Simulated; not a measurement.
Program: an electronic-structure code.

The input (input.yaml):

```yaml
accuracy: low
crystal:
  lattice:
    - [2.808464, 4.003861, 4.432048]
    - [2.808464, -4.003861, 4.432048]
    - [8.69878, 0.0, 0.0]
  atoms:
    - { symbol: Li, position: [0.16853039, 0.55197142, 0.14002116] }
    - { symbol: Li, position: [0.36470954, 0.99885049, 0.37542016] }
    - { symbol: Li, position: [0.85995241, 0.93997186, 0.16254762] }
    - { symbol: Be, position: [0.0239546, 0.25972114, 0.1308826] }
    - { symbol: Be, position: [0.48091971, 0.3501684, 0.86613352] }
    - { symbol: Be, position: [0.02832326, 0.26264763, 0.61623628] }
    - { symbol: Be, position: [0.58297384, 0.37069839, 0.27182264] }
    - { symbol: H, position: [1.04658104, 0.12329336, 0.03155702] }
    - { symbol: H, position: [0.81500256, 0.45322011, 0.12786439] }
    - { symbol: H, position: [0.50310083, 0.29920187, 0.74003788] }
    - { symbol: H, position: [0.04851092, 0.0407849, 0.31075277] }
    - { symbol: H, position: [0.24635728, 0.33813291, 0.00678342] }
    - { symbol: H, position: [0.82496489, 0.42715495, 0.55177921] }
    - { symbol: H, position: [0.6922583, 0.28011234, 0.85855554] }
    - { symbol: H, position: [0.25689293, 0.16976684, 0.49521636] }
    - { symbol: H, position: [0.5233334, 0.5416692, 0.10009684] }
    - { symbol: H, position: [0.04936101, 0.3606942, 0.72610635] }
    - { symbol: H, position: [0.59638584, 0.17021794, 0.28154771] }
    - { symbol: H, position: [0.5576418, 0.34957156, 0.46023614] }
    - { symbol: Li, position: [0.29207522, -0.01538241, 0.86908761] }
    - { symbol: Li, position: [0.78230394, 0.08942283, 0.51408417] }
    - { symbol: Li, position: [0.76006693, 0.51514999, 0.94234155] }
    - { symbol: Li, position: [0.31624841, 0.4677463, 0.64490733] }
    - { symbol: Be, position: [0.55104773, 0.78893014, 0.63714198] }
    - { symbol: Be, position: [0.9792999, 0.60391837, 0.44317296] }
    - { symbol: Be, position: [0.5035712, 0.74625752, 0.14486594] }
    - { symbol: Be, position: [0.95157788, 0.84447629, 0.86473329] }
    - { symbol: H, position: [0.47589528, 0.77284043, 0.52671321] }
    - { symbol: H, position: [0.49568445, 0.93787504, 0.70825918] }
    - { symbol: H, position: [0.90326703, 0.64053503, 0.31342016] }
    - { symbol: H, position: [0.50170659, 0.56275378, 0.80173693] }
    - { symbol: H, position: [0.7896914, 0.72997785, 0.59575044] }
    - { symbol: H, position: [0.29667487, 0.81170484, 0.09992336] }
    - { symbol: H, position: [0.20476106, 0.66638763, 0.35885278] }
    - { symbol: H, position: [0.73358563, 0.76259497, 0.97952523] }
    - { symbol: H, position: [0.93637505, 1.04812946, 0.71444357] }
    - { symbol: H, position: [0.52056623, 0.80680873, 0.24829635] }
    - { symbol: H, position: [0.08523193, 0.67378889, 0.84780907] }
    - { symbol: H, position: [-0.01598712, 0.92546635, 0.97953252] }
total_charge: -1
basis:
  ecutwfc: 420.0
kpoints:
  mp_grid: { grid: [2, 2, 2] }
hamiltonian:
  xc: pbe
scf:
  occupations: { method: fermi_dirac, width: 0.05 }
  lower_state_search: "off"
  max_iter: 90
md:
  timestep: 0.75
  n_steps: 25
  ensemble: nve
  temperature: 1950.0
  initial_velocities: maxwell_boltzmann
  seed: 869348
  friction: 0.05
  temperature_schedule: [{ n_steps: 10, end_temperature: 100.0 }]
```

Command:

```bash
$ dft run input.yaml --threads 1 --pin off --max-ram 3072MiB --backend cpu --events-out ev --progress --plain --runs-dir out
```

Task: Does this input run?

Result: The program refused the input.

```
Error: invalid value for `md.friction`: only applies to ensemble: nvt_langevin or npt_langevin — drop it or switch ensemble
```

Timing: the PBE dynamics run behind this (39 atoms in its input) lasted 0.02 s of wall time on one thread of Arm Neoverse V2. The host was shared, so the time is rough. The program was a development build.
